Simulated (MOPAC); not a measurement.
# PM6 run of C6H4F2 (1,2-difluorobenzene)

Aim: the adiabatic ionisation energy of C6H4F2 (1,2-difluorobenzene) at PM6, from 2 runs. 

The calculation is run with MOPAC 23.2.5.

6 further runs of the same task are left out: 6 set aside as unsound or not needed.

**What was measured.**

From CRC Handbook of Chemistry and Physics, for the gas at 298.15 K: heat of formation -70.2 kcal/mol.

How close the calculation comes is told below.

## (1) The molecule

C6H4F2: 12 atoms, total charge 0, spin state singlet. As SMILES, `Fc1ccccc1F`. All atoms were displaced at random from a relaxed shape. The run starts from this shape.

Bond lengths: F1–C2 1.340 Å, C2–C3 1.369 Å, C3–C4 1.391 Å, C4–C5 1.402 Å, C5–C6 1.402 Å, C2–C7 1.393 Å, C6–C7 1.394 Å, C7–F8 1.336 Å, C3–H9 1.068 Å, C4–H10 1.078 Å, C5–H11 1.064 Å, C6–H12 1.068 Å. Some angles: F1–C2–C3 120.1°, F1–C2–C7 120.1°, C3–C2–C7 119.8°, C2–C3–C4 121.2°, C3–C4–C5 119.0°, C4–C5–C6 120.5°, C5–C6–C7 118.6°, C2–C7–C6 120.9°, C2–C7–F8 119.9°, C6–C7–F8 119.3°.

## (2) A geometry optimisation at PM6

The input, job.mop:

```
PM6 MULLIK GNORM=0.02 BONDS CYCLES=300 EF DISP THREADS=1 AUX(PRECISION=6)
C6H4F2
Fc1ccccc1F
F      0.560042    -1.279903     2.302819
C      0.277817    -0.625947     1.167308
C      0.949464     0.524497     0.851697
C      0.682296     1.214466    -0.325698
C     -0.266318     0.694531    -1.217603
C     -0.971229    -0.475919    -0.903889
C     -0.671149    -1.137191     0.285510
F     -1.317781    -2.266851     0.586040
H      1.671037     0.913258     1.535974
H      1.218486     2.113014    -0.583529
H     -0.483211     1.199639    -2.128997
H     -1.692655    -0.884873    -1.576738
```

Run with:

```sh
$ mopac job.mop
```

job.out:

```text
MOPAC v23.2.5
PM6 CALCULATION RESULTS
[...]
 *  GNORM      - EXIT WHEN GRADIENT NORM DROPS BELOW 0.020
[...]
           Empirical Formula: C6 H4 F2  =    12 atoms
      MOLECULAR POINT GROUP   :   C2v
[...]
 CYCLE:     1 TIME:   0.008 TIME LEFT:  2.00D  GRAD.:    62.737 HEAT: -66.52099
[...]
 CYCLE:    38 TIME:   0.000 TIME LEFT:  2.00D  GRAD.:     0.016 HEAT: -68.30217
[...]
     SCF FIELD WAS ACHIEVED
[...]
                              SUM =        -68.30217 KCAL/MOL = FINAL HEAT OF FORMATION
          TOTAL ENERGY            =      -1730.61302 EV
          ELECTRONIC ENERGY       =      -6027.73895 EV
          CORE-CORE REPULSION     =       4297.12593 EV
          COSMO AREA              =        134.25 SQUARE ANGSTROMS
          COSMO VOLUME            =        125.12 CUBIC ANGSTROMS
          GRADIENT NORM           =          0.01562          =       0.00451 PER ATOM
          IONIZATION POTENTIAL    =          9.972314 EV
          HOMO LUMO ENERGIES (EV) =         -9.972 -0.370
          NO. OF FILLED LEVELS    =         21
          MOLECULAR WEIGHT        =        114.0944         POINT GROUP:  C2v
[...]
              NET ATOMIC CHARGES AND DIPOLE CONTRIBUTIONS
  ATOM NO.   TYPE          CHARGE      No. of ELECS.   s-Pop       p-Pop
    1          F          -0.122362        7.1224     1.96922     5.15314
    2          C           0.108165        3.8918     1.10985     2.78198
    3          C          -0.186740        4.1867     1.10824     3.07850
    4          C          -0.130173        4.1302     1.10492     3.02525
    5          C          -0.130167        4.1302     1.10492     3.02525
    6          C          -0.186752        4.1868     1.10822     3.07853
    7          C           0.108175        3.8918     1.10984     2.78199
    8          F          -0.122353        7.1224     1.96922     5.15313
    9          H           0.174941        0.8251     0.82506
   10          H           0.156171        0.8438     0.84383
   11          H           0.156172        0.8438     0.84383
   12          H           0.174923        0.8251     0.82508
 DIPOLE           X         Y         Z       TOTAL
 POINT-CHG.     0.536     2.479    -2.018     3.241
 HYBRID        -0.109    -0.503     0.410     0.658
 SUM            0.427     1.976    -1.609     2.583
[...]
 * JOB ENDED NORMALLY *
[...]
```

Run time: 0.12 s. Hardware: 1 thread of Arm Neoverse V1, shared host.

Step by step:

```tsv
step	energy from the first frame kept (eV)	largest force (eV/Å)
0	0.0000	1.4206
2	-0.0553	1.1759
4	-0.0710	0.4050
6	-0.0748	0.1837
8	-0.0762	0.0975
10	-0.0763	0.1604
12	-0.0768	0.0476
14	-0.0768	0.0891
16	-0.0770	0.0232
18	-0.0771	0.0160
20	-0.0772	0.0140
22	-0.0772	0.0058
24	-0.0772	0.0049
26	-0.0772	0.0042
28	-0.0772	0.0021
30	-0.0772	0.0017
32	-0.0772	0.0014
34	-0.0772	0.0006
36	-0.0772	0.0004
37	-0.0772	0.0005
```

After the run. Bond lengths: F1–C2 1.331 Å, C2–C3 1.396 Å, C3–C4 1.399 Å, C4–C5 1.399 Å, C5–C6 1.399 Å, C2–C7 1.404 Å, C6–C7 1.396 Å, C7–F8 1.331 Å, C3–H9 1.090 Å, C4–H10 1.090 Å, C5–H11 1.090 Å, C6–H12 1.090 Å. Some angles: F1–C2–C3 119.4°, F1–C2–C7 119.9°, C3–C2–C7 120.7°, C2–C3–C4 118.5°, C3–C4–C5 120.8°, C4–C5–C6 120.8°, C5–C6–C7 118.5°, C2–C7–C6 120.7°, C2–C7–F8 119.9°, C6–C7–F8 119.4°.

## (3) The doublet cation: a structure relaxation at PM6

The input, run.mop:

```
PM6 DOUBLET UHF GNORM=0.05 CYCLES=300 CHARGE=1 DISP AUX(PRECISION=6) T=10M THREADS=1
C6H4F2

F      0.550710 1    -1.274574 1     2.304161 1
C      0.286085 1    -0.634031 1     1.167287 1
C      0.973952 1     0.543935 1     0.868595 1
C      0.681815 1     1.203018 1    -0.330848 1
C     -0.278382 1     0.693673 1    -1.211579 1
C     -0.968315 1    -0.486763 1    -0.913397 1
C     -0.677510 1    -1.145559 1     0.282990 1
F     -1.323804 1    -2.270253 1     0.583195 1
H      1.722339 1     0.941824 1     1.554474 1
H      1.210397 1     2.123815 1    -0.578606 1
H     -0.493970 1     1.219653 1    -2.141888 1
H     -1.716318 1    -0.883011 1    -1.600504 1
```

Run with:

```sh
$ mopac run.mop
```

run.out:

```text
MOPAC v23.2.5
PM6 CALCULATION RESULTS
[...]
 *  GNORM      - EXIT WHEN GRADIENT NORM DROPS BELOW 0.050
[...]
           Empirical Formula: C6 H4 F2  =    12 atoms
      MOLECULAR POINT GROUP   :   C2v
[...]
 CYCLE:     1 TIME:   0.008 TIME LEFT: 10.00M  GRAD.:   141.681 HEAT:  152.1083
[...]
 CYCLE:    40 TIME:   0.008 TIME LEFT: 10.00M  GRAD.:     0.044 HEAT:  147.4814
[...]
     SCF FIELD WAS ACHIEVED
[...]
                              SUM =        147.48136 KCAL/MOL = FINAL HEAT OF FORMATION
          TOTAL ENERGY            =      -1721.25576 EV
          ELECTRONIC ENERGY       =      -6000.20266 EV
          CORE-CORE REPULSION     =       4278.94691 EV
          COSMO AREA              =        134.86 SQUARE ANGSTROMS
          COSMO VOLUME            =        125.99 CUBIC ANGSTROMS
          GRADIENT NORM           =          0.04366          =       0.01260 PER ATOM
          IONIZATION POTENTIAL    =         16.032175 EV
          ALPHA SOMO LUMO (EV)    =        -16.032 -6.960
          BETA  SOMO LUMO (EV)    =        -16.341 -8.729
          NO. OF ALPHA ELECTRONS  =         21
          NO. OF BETA  ELECTRONS  =         20
          MOLECULAR WEIGHT        =        114.0944         POINT GROUP:  C2v
[...]
              NET ATOMIC CHARGES AND DIPOLE CONTRIBUTIONS
  ATOM NO.   TYPE          CHARGE      No. of ELECS.   s-Pop       p-Pop
    1          F          -0.007809        7.0078     1.96920     5.03861
    2          C           0.272521        3.7275     1.15564     2.57184
    3          C          -0.263106        4.2631     1.11997     3.14314
    4          C           0.044730        3.9553     1.14470     2.81057
    5          C           0.044753        3.9552     1.14469     2.81056
    6          C          -0.263143        4.2631     1.11995     3.14320
    7          C           0.272563        3.7274     1.15563     2.57181
    8          F          -0.007803        7.0078     1.96919     5.03861
    9          H           0.244471        0.7555     0.75553
   10          H           0.209188        0.7908     0.79081
   11          H           0.209186        0.7908     0.79081
   12          H           0.244448        0.7556     0.75555
 DIPOLE           X         Y         Z       TOTAL
 POINT-CHG.     0.905     4.183    -3.404     5.468
 HYBRID        -0.121    -0.558     0.454     0.729
 SUM            0.784     3.625    -2.951     4.739
[...]
                    (S**2)  =    0.816592
[...]
 * JOB ENDED NORMALLY *
[...]
```

Wall time 0.18 s (1 thread of Arm Neoverse V1, shared host).

Steps, from the record of the run:

```tsv
step	energy from the first frame kept (eV)	largest force (eV/Å)
0	0.0000	3.3576
2	-0.0877	2.1886
4	-0.1875	0.8115
6	-0.1988	0.1327
8	-0.1999	0.1544
10	-0.2003	0.1299
12	-0.2001	0.1216
14	-0.2005	0.0448
16	-0.2006	0.0224
18	-0.2006	0.0129
20	-0.2006	0.0153
22	-0.2006	0.0064
24	-0.2006	0.0075
26	-0.2006	0.0028
28	-0.2006	0.0023
30	-0.2006	0.0023
32	-0.2006	0.0034
34	-0.2006	0.0034
36	-0.2006	0.0019
38	-0.2006	0.0038
39	-0.2006	0.0009
```

After the run. Bond lengths: F1–C2 1.306 Å, C2–C3 1.402 Å, C3–C4 1.385 Å, C4–C5 1.452 Å, C5–C6 1.385 Å, C2–C7 1.471 Å, C6–C7 1.402 Å, C7–F8 1.306 Å, C3–H9 1.107 Å, C4–H10 1.104 Å, C5–H11 1.104 Å, C6–H12 1.107 Å. Some angles: F1–C2–C3 121.2°, F1–C2–C7 118.7°, C3–C2–C7 120.0°, C2–C3–C4 119.1°, C3–C4–C5 120.9°, C4–C5–C6 120.9°, C5–C6–C7 119.1°, C2–C7–C6 120.0°, C2–C7–F8 118.7°, C6–C7–F8 121.2°.

## (4) What came out

At PM6:

| quantity | value |
| --- | --- |
| run 1, PM6: total energy at the end | -63.59886 Eh |
| run 1, PM6: dipole moment | 2.58 D |
| run 1, PM6: HOMO energy | -9.97 eV |
| run 1, PM6: LUMO energy | -0.37 eV |
| run 1, PM6: HOMO–LUMO gap | 9.60 eV |
| run 1, PM6: heat of formation | -68.3 kcal/mol |
| doublet cation: total energy at the end | -63.25498 Eh |
| doublet cation: HOMO energy (over α and β) | -16.03 eV |
| doublet cation: LUMO energy (over α and β) | -8.73 eV |
| doublet cation: heat of formation | 147.5 kcal/mol |
| doublet cation: ⟨S²⟩ | 0.817 |
| adiabatic ionisation energy (to the doublet cation, no zero-point term) | 9.357 eV |

**Reading.** The adiabatic ionisation energy (to the doublet cation, no zero-point term) is 9.36 eV (903 kJ/mol). The optimisation (run 1, PM6) took 37 steps and changed the energy by -0.077 eV. Mulliken charges (run 1, PM6) run from -0.24 on C6 to +0.23 on H9. The measured heat of formation at 298 K is -70.2 kcal/mol (CRC Handbook of Chemistry and Physics); the method is off by +1.9 kcal/mol. The optimisation (doublet cation) took 39 steps and changed the energy by -0.201 eV.
